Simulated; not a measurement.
**WSe2: energies, forces and stress near the listed structure**

A set of self-consistent runs on WSe2 under swapped elements, other functionals, to map its energy surface near the listed cell.

Computed with an electronic-structure code (DFT PBE, scalar-relativistic, plane waves, PAW, unless a step's input says otherwise).

### Step 1. The structure to begin with

The structure is trigonal, space group P-3m1 (No. 164). Conventional cell: a = 3.318 Å, b = 3.318 Å, c = 24.069 Å, α = 90.00°, β = 90.00°, γ = 120.00°. Around W (site symmetry 3m) lie 6 Se at 2.54 Å. Around Se (site symmetry 3m) lie 3 W at 2.54 Å.

Coordinates:

```cif
data_structure
_symmetry_space_group_name_H-M 'P-3m1'
_symmetry_Int_Tables_number 164
_cell_length_a 3.3179
_cell_length_b 3.3179
_cell_length_c 24.0685
_cell_angle_alpha 90.000
_cell_angle_beta 90.000
_cell_angle_gamma 120.000
_cell_volume 229.45
loop_
_atom_site_label
_atom_site_type_symbol
_atom_site_symmetry_multiplicity
_atom_site_Wyckoff_symbol
_atom_site_fract_x
_atom_site_fract_y
_atom_site_fract_z
_atom_site_occupancy
W1 W 2 d 0.66667 0.33333 0.14154 1
Se1 Se 2 d 0.33333 0.66667 0.21059 1
Se2 Se 2 d 0.66667 0.33333 0.92756 1
```

The structure comes from the Materials Project (structure only).

### Step 2. Functional and cell changed: PBEsol

The change: strain xx, yy, zz, yz, xz, xy = -1.5, -1.5, -1.5, +0.0, +0.0, +0.0 %.

Contents of input.yaml:

```yaml
crystal:
  lattice:
    - [3.2666919716, 0.0, 0.0]
    - [-1.6333459858, 2.8290382337, 0.0]
    - [0.0, 0.0, 23.6973827029]
  atoms:
    - { symbol: W, position: [0.6666666667, 0.3333333333, 0.14153752] }
    - { symbol: W, position: [0.3333333333, 0.6666666667, 0.85846248] }
    - { symbol: Se, position: [0.3333333333, 0.6666666667, 0.21059449] }
    - { symbol: Se, position: [0.6666666667, 0.3333333333, 0.9275621] }
    - { symbol: Se, position: [0.3333333333, 0.6666666667, 0.0724379] }
    - { symbol: Se, position: [0.6666666667, 0.3333333333, 0.78940551] }
basis:
  ecutwfc: 420
kpoints:
  mp_grid: { grid: [9, 9, 2] }
hamiltonian:
  xc: pbesol
scf:
  occupations: { method: gaussian, width: 0.02 }
output:
  forces: true
  stress: true
  eigenvalues: true
```

What it wrote, cut to the lines that bear on the results:

```text
Warning: RAYON_NUM_THREADS=1 ignored (pool sized by the plan → 1); use --threads N
[...]
Pseudopotentials: kind: paw
Pseudopotential: W, paw, valence charge 14, recommended cutoff 420 eV (normal), W.paw
Pseudopotential: Se, paw, valence charge 16, recommended cutoff 420 eV (normal), Se.paw
Functional definition: PBEsol
[...]
Crystal: 6 atoms, lattice volume = 219.002 Å³
Basis set: ecut = 420 eV, 4339 PW (Γ), exchange–correlation on 48×48×320 points (8 copies of the dense FFT grid, shifted against one another)
Bands: 56, of which v1, the nominal top of the filled ones, is band 46 counted from 1 (45 counted from 0)
Symmetry: 12 space group operations
Space group: P-3m1 (ITA 164), of the structure as read, at distance tolerance 6.0e-5 Å
k-points: 24 of 162
[...]
SCF iter   1: F=—  HF=-42213.440189 eV  |F-HF|=—  |Δ(HF+E_count)|=         —  Δρ=4.22e-3  dr2=8.29e-2  ethr=1.77e-3  ⟨swp⟩=8.6  Hψ=5558  notcnv=0
[...]
SCF iter   8: F=-42213.437173 eV  HF=-42213.437173 eV  |F-HF|=4.87e-8  |Δ(HF+E_count)|=   5.86e-7  Δρ=3.72e-6  dr2=4.97e-8  ethr=1.09e-10  ⟨swp⟩=9.5  Hψ=6165  notcnv=0
[...]
SCF converged after 8 iterations
Free energy (F): -42213.437173 eV
[...]
E sigma→0 (E₀):  -42213.437173 eV
Fermi energy:    5.461897 eV
[...]
--- Forces (eV/Å), atoms counted from 1 ---
  atom   1  W     -0.00000000    -0.00000000     0.00381836
  atom   2  W      0.00000000     0.00000000    -0.00381836
  atom   3  Se     0.00000000     0.00000000     0.70396648
  atom   4  Se     0.00000000     0.00000000     0.73139754
  atom   5  Se    -0.00000000     0.00000000    -0.73139754
  atom   6  Se    -0.00000000    -0.00000000    -0.70396648
[...]
--- Stress (GPa, compression-positive) ---
        1.453824       0.000000      -0.000000
        0.000000       1.453824      -0.000000
       -0.000000      -0.000000       3.322043
  P = ⅓ Tr σ = 2.0766 GPa (20.766 kbar)
--- Band table (eV; the first three rows and the last of 24) ---
[...]
```

It took 14 s on 1 thread of an Arm CPU, shared host; peak memory 0.56 GiB.

### Step 3. One element swapped, cell strained: W → Pt, first probe

The change: Pt takes all sites of W, and lengths are scaled by 0.961 as a first guess of the size; strain xx, yy, zz, yz, xz, xy = -0.9, -0.9, -0.9, +0.0, +0.0, +0.0 %.

Contents of input.yaml:

```yaml
crystal:
  lattice:
    - [3.1605264113, 0.0, 0.0]
    - [-1.5802632057, 2.7370961615, 0.0]
    - [0.0, 0.0, 22.9272317571]
  atoms:
    - { symbol: Pt, position: [0.6666666667, 0.3333333333, 0.14153752] }
    - { symbol: Pt, position: [0.3333333333, 0.6666666667, 0.85846248] }
    - { symbol: Se, position: [0.3333333333, 0.6666666667, 0.21059449] }
    - { symbol: Se, position: [0.6666666667, 0.3333333333, 0.9275621] }
    - { symbol: Se, position: [0.3333333333, 0.6666666667, 0.0724379] }
    - { symbol: Se, position: [0.6666666667, 0.3333333333, 0.78940551] }
basis:
  ecutwfc: 420
kpoints:
  mp_grid: { grid: [6, 6, 1] }
hamiltonian:
  xc: pbe
scf:
  occupations: { method: gaussian, width: 0.1 }
output:
  forces: true
  stress: true
  eigenvalues: true
```

What it wrote, cut to the lines that bear on the results:

```text
[...]
SCF converged after 9 iterations
Free energy (F): -46919.295480 eV
[...]
E sigma→0 (E₀):  -46919.279459 eV
Entropy (-TS):   -0.032042 eV (-5.340 meV/atom)
Fermi energy:    6.589670 eV
[...]
--- Forces (eV/Å), atoms counted from 1 ---
  atom   1  Pt    -0.00000000     0.00000000    -0.11938996
  atom   2  Pt     0.00000000    -0.00000000     0.11938996
  atom   3  Se     0.00000000    -0.00000000     3.13604210
  atom   4  Se     0.00000000    -0.00000000     2.86871402
  atom   5  Se    -0.00000000     0.00000000    -2.86871402
  atom   6  Se    -0.00000000     0.00000000    -3.13604210
[...]
--- Stress (GPa, compression-positive) ---
       20.344209       0.000000       0.000000
        0.000000      20.344209      -0.000000
        0.000000      -0.000000      16.140416
  P = ⅓ Tr σ = 18.9429 GPa (189.429 kbar)
--- Band table (eV; the first three rows and the last of 7) ---
[...]
```

It took 5.4 s on 1 thread of an Arm CPU, shared host; peak memory 0.46 GiB.

### Step 4. Substitution of an element, cell strained: W → Pt

input.yaml, as its differences from that of step 3:

```diff
@@ -15,3 +15,3 @@
 kpoints:
-  mp_grid: { grid: [6, 6, 1] }
+  mp_grid: { grid: [15, 15, 2] }
 hamiltonian:
```

What it wrote:

```text
Warning: RAYON_NUM_THREADS=1 ignored (pool sized by the plan → 1); use --threads N
Engine: dft, aarch64-unknown-linux-gnu
[... 1 set-up line as earlier in the session ...]
Pseudopotential: Pt, paw, valence charge 18, recommended cutoff 420 eV (normal), Pt.paw
[... 1 set-up line as earlier in the session ...]
Functional definition: PBE
  parameter kappa = 0.804
  parameter beta = 0.06672455060314922
  exchange = pbe_x(kappa = kappa, mu = beta*pi^2/3)
  correlation = pbe_c(beta = beta)
Crystal: 6 atoms, lattice volume = 198.336 Å³
Basis set: ecut = 420 eV, 3833 PW (Γ), exchange–correlation on 48×48×320 points (8 copies of the dense FFT grid, shifted against one another)
Bands: 60, of which v1, the nominal top of the filled ones, is band 50 counted from 1 (49 counted from 0)
[... 1 set-up line as earlier in the session ...]
Space group: P-3m1 (ITA 164), of the structure as read, at distance tolerance 5.8e-5 Å
k-points: 54 of 450
Non-local potential: Pt, projectors of the file, l = 0: 3, l = 1: 2, l = 2: 2, l = 3: 1
Non-local potential: Se, projectors of the file, l = 0: 2, l = 1: 2, l = 2: 3, l = 3: 1
PAW form: soft (Blöchl's): semilocal exchange-correlation on the pseudo side does not see the compensation charge
PAW one-centre angular grid: Pt, 590 points (default); XC on 64 Gauss nodes
PAW one-centre angular grid: Se, 590 points (default); XC on 64 Gauss nodes
Initial density: superposition of atomic densities (neutral atoms: chi_scale 0, normalization atom), corrected by the library's trained network
Initial wavefunctions: pseudopotential atomic-orbital guess
Functional: x = pbe(κ = 0.804, μ = 0.2195149727645171), c = pbe(β = 0.06672455060314922)
SCF iter   1: F=—  HF=-46919.391427 eV  |F-HF|=—  |Δ(HF+E_count)|=         —  Δρ=7.23e-3  dr2=4.94e-1  ethr=1.77e-3  ⟨swp⟩=8.6  Hψ=13751  notcnv=0  defer=38
preconditioner: auto → LDOS  [metal: Δε(μ)=0.026 eV  Ē_g=10.301 eV  σ=0.100 eV  W_gap=0.14  n_scr=46 (ndim 8)  ℏωp=17.5 eV  f_vac=0.448  D(μ)=4.54/eV (n_scr^D=14)  β→1.0]
SCF iter   2: F=—  HF=-46919.353972 eV  |F-HF|=—  |Δ(HF+E_count)|=   3.75e-2  Δρ=2.14e-3  dr2=2.98e-2  ethr=4.94e-4  ⟨swp⟩=2.2  Hψ=4282  notcnv=0  defer=206
SCF iter   3: F=—  HF=-46919.352070 eV  |F-HF|=—  |Δ(HF+E_count)|=   1.90e-3  Δρ=1.45e-3  dr2=7.80e-3  ethr=2.98e-5  ⟨swp⟩=2.9  Hψ=6493  notcnv=0  defer=206
SCF iter   4: F=—  HF=-46919.350567 eV  |F-HF|=—  |Δ(HF+E_count)|=   1.50e-3  Δρ=3.18e-4  dr2=5.80e-4  ethr=7.80e-6  ⟨swp⟩=2.6  Hψ=5272  notcnv=0  defer=206
SCF iter   5: F=—  HF=-46919.350499 eV  |F-HF|=—  |Δ(HF+E_count)|=   6.81e-5  Δρ=1.01e-4  dr2=4.54e-5  ethr=5.80e-7  ⟨swp⟩=2.1  Hψ=4115  notcnv=0  defer=206
SCF iter   6: F=—  HF=-46919.350418 eV  |F-HF|=—  |Δ(HF+E_count)|=   8.12e-5  Δρ=4.05e-5  dr2=1.17e-5  ethr=4.54e-8  ⟨swp⟩=2.3  Hψ=4622  notcnv=0  defer=206
SCF iter   7: F=—  HF=-46919.350418 eV  |F-HF|=—  |Δ(HF+E_count)|=   4.14e-7  Δρ=1.35e-5  dr2=8.14e-7  ethr=1.17e-8  ⟨swp⟩=2.4  Hψ=4494  notcnv=0  defer=206
SCF iter   8: F=-46919.350418 eV  HF=-46919.350418 eV  |F-HF|=3.18e-8  |Δ(HF+E_count)|=   1.03e-7  Δρ=3.87e-6  dr2=8.25e-8  ethr=1.00e-10  ⟨swp⟩=15.0  Hψ=16456  notcnv=0
SCF 1 converged in 8 iterations: F = -46919.350418 eV  dr2 = 8.25e-8
SCF converged after 8 iterations
Free energy (F): -46919.350418 eV
Harris-Foulkes:  -46919.350418 eV  (|F-HF|=3.18e-8)
Internal energy: -46919.322030 eV  (E = F + TS)
E sigma→0 (E₀):  -46919.336224 eV
Entropy (-TS):   -0.028388 eV (-4.731 meV/atom)
Fermi energy:    6.488924 eV
--- Per-component energies (eV) ---
  E_band       = -2633.521800
  E_kinetic    = 1775.074937
  E_local      = -102757.598079  (includes V_loc(G=0)·N_el)
  E_nonlocal   = -1975.481975
  E_hartree    = 50522.467984
  E_xc         = -949.533562
  E_vxc        = -1010.740666  (∫ρ·V_xc dr)
  E_paw        = -26558.320054  (= ΣΔE_a)
  E_vpaw       = 290.354413  (= ΣTr[D̂ρ^β])
  E_aug_tail   = -0.001922  (compensation charges beyond the density's cutoff)
  E_ewald      = 33024.070640
  E_smearing   = -0.028388  (= −TS)
  E_closure    = -0.000000  (closes the sum)
  Σ components = -46919.350418   (vs F -46919.350418, Δ=0.00e0)
--- Forces (eV/Å), atoms counted from 1 ---
  atom   1  Pt    -0.00000000     0.00000000    -0.42624759
  atom   2  Pt     0.00000000    -0.00000000     0.42624759
  atom   3  Se     0.00000000    -0.00000000     3.47895903
  atom   4  Se     0.00000000    -0.00000000     3.06688679
  atom   5  Se    -0.00000000     0.00000000    -3.06688679
  atom   6  Se    -0.00000000     0.00000000    -3.47895903
  max |Σ_I F_I| component: 8.88e-16 eV/Å
--- Stress (GPa, compression-positive) ---
       19.745989       0.000000       0.000000
        0.000000      19.745989      -0.000000
        0.000000      -0.000000      16.674554
  P = ⅓ Tr σ = 18.7222 GPa (187.222 kbar)
--- Band table (eV; the first three rows and the last of 54) ---
  k-point 0: bands = ["-93.0372", "-93.0372", "-47.6219", "-47.6218", "-47.1963", "-47.1963", "-47.1963", "-47.1963", "-42.4920", "-42.4920", "-42.4920", "-42.4920", "-42.4768", "-42.4768", "-42.4767", "-42.4767", "-42.4738", "-42.4736", "-42.3658", "-42.3658", "-42.3658", "-42.3658", "-42.3409", "-42.3409", "-42.3409", "-42.3409", "-42.3342", "-42.3342", "-10.4154", "-10.3362", "-8.8364", "-8.6992", "-2.0562", "-1.7034", "0.8730", "0.8730", "0.8742", "0.8742", "1.5475", "1.5475", "1.5509", "1.5509", "2.1210", "2.7761", "2.8674", "3.8240", "7.9259", "7.9259", "7.9795", "7.9795", "8.2092", "8.2092", "8.2518", "8.2518", "10.0730", "10.3924", "11.0501", "11.6104", "12.2221", "13.5998"]
  k-point 1: bands = ["-93.0372", "-93.0372", "-47.6218", "-47.6218", "-47.1963", "-47.1963", "-47.1963", "-47.1963", "-42.4920", "-42.4920", "-42.4920", "-42.4920", "-42.4768", "-42.4768", "-42.4767", "-42.4767", "-42.4738", "-42.4736", "-42.3658", "-42.3658", "-42.3658", "-42.3658", "-42.3409", "-42.3409", "-42.3409", "-42.3409", "-42.3342", "-42.3342", "-10.4154", "-10.3362", "-8.8364", "-8.6992", "-2.0562", "-1.7034", "0.8730", "0.8730", "0.8742", "0.8742", "1.5475", "1.5475", "1.5509", "1.5509", "2.1210", "2.7761", "2.8674", "3.8241", "7.9259", "7.9259", "7.9795", "7.9795", "8.2092", "8.2092", "8.2518", "8.2518", "10.1432", "10.2611", "11.3208", "11.3785", "12.2321", "13.4398"]
  k-point 2: bands = ["-93.0371", "-93.0371", "-47.6215", "-47.6214", "-47.2002", "-47.2002", "-47.1973", "-47.1973", "-42.4920", "-42.4920", "-42.4917", "-42.4917", "-42.4769", "-42.4768", "-42.4767", "-42.4767", "-42.4736", "-42.4734", "-42.3657", "-42.3657", "-42.3655", "-42.3655", "-42.3409", "-42.3409", "-42.3408", "-42.3408", "-42.3340", "-42.3340", "-10.3389", "-10.2598", "-8.7925", "-8.6576", "-1.9709", "-1.6195", "0.7708", "0.7727", "0.9449", "0.9465", "1.2983", "1.3964", "1.4853", "1.4890", "2.2502", "2.7851", "3.0088", "3.9397", "7.5876", "7.6325", "7.7726", "7.8015", "7.9213", "8.0201", "8.0872", "8.1043", "10.2681", "10.5399", "11.3054", "11.9204", "12.3588", "13.6855"]
  k-point 53: bands = ["-93.0336", "-93.0336", "-47.6112", "-47.6112", "-47.2617", "-47.2617", "-47.2576", "-47.2576", "-42.4888", "-42.4887", "-42.4876", "-42.4876", "-42.4773", "-42.4773", "-42.4770", "-42.4768", "-42.4691", "-42.4691", "-42.3624", "-42.3624", "-42.3613", "-42.3613", "-42.3413", "-42.3413", "-42.3411", "-42.3411", "-42.3296", "-42.3296", "-7.5824", "-7.5824", "-7.2812", "-7.2812", "-1.5394", "-1.5003", "-1.2018", "-1.2018", "0.0662", "0.1318", "0.6781", "0.6781", "1.4649", "1.4649", "1.8314", "1.8314", "2.9908", "3.0627", "3.7587", "3.7587", "5.9498", "6.3037", "6.3163", "6.3163", "8.3670", "8.3670", "10.6414", "10.6503", "10.6503", "11.3954", "14.3423", "14.3423"]
```

Wall time 31 s (1 thread of an Arm CPU, shared host).

The SCF converged, but the job hit its time limit in the analysis after it, so its record is incomplete and it isn't used below.

### Step 5. Summary of results

| step | case | energy (meV/atom) | pressure (GPa) | largest force (eV/Å) | gap on the mesh (eV) |
| --- | --- | --- | --- | --- | --- |
|  | listed cell, run earlier | 0 | 0.9 | 0.29 | 1.48 |
| 2 | functional and cell changed: PBEsol | n/a | 2.1 | 0.73 | 1.53 |
| 4 | substitution of an element, cell strained: W → Pt | timeout |  |  |  |

Energies are counted from the listed cell, with the smearing taken to zero. Other atoms or functionals have another zero of energy (n/a). 

The listed cell carries 0.9 GPa and forces up to 0.29 eV/Å at this level, so it is not this functional's equilibrium. Spin-orbit coupling is left out, which matters for the bands of W.

These are semilocal Kohn-Sham gaps, which aren't the measured quantity. Such gaps usually fall short of the measured ones.
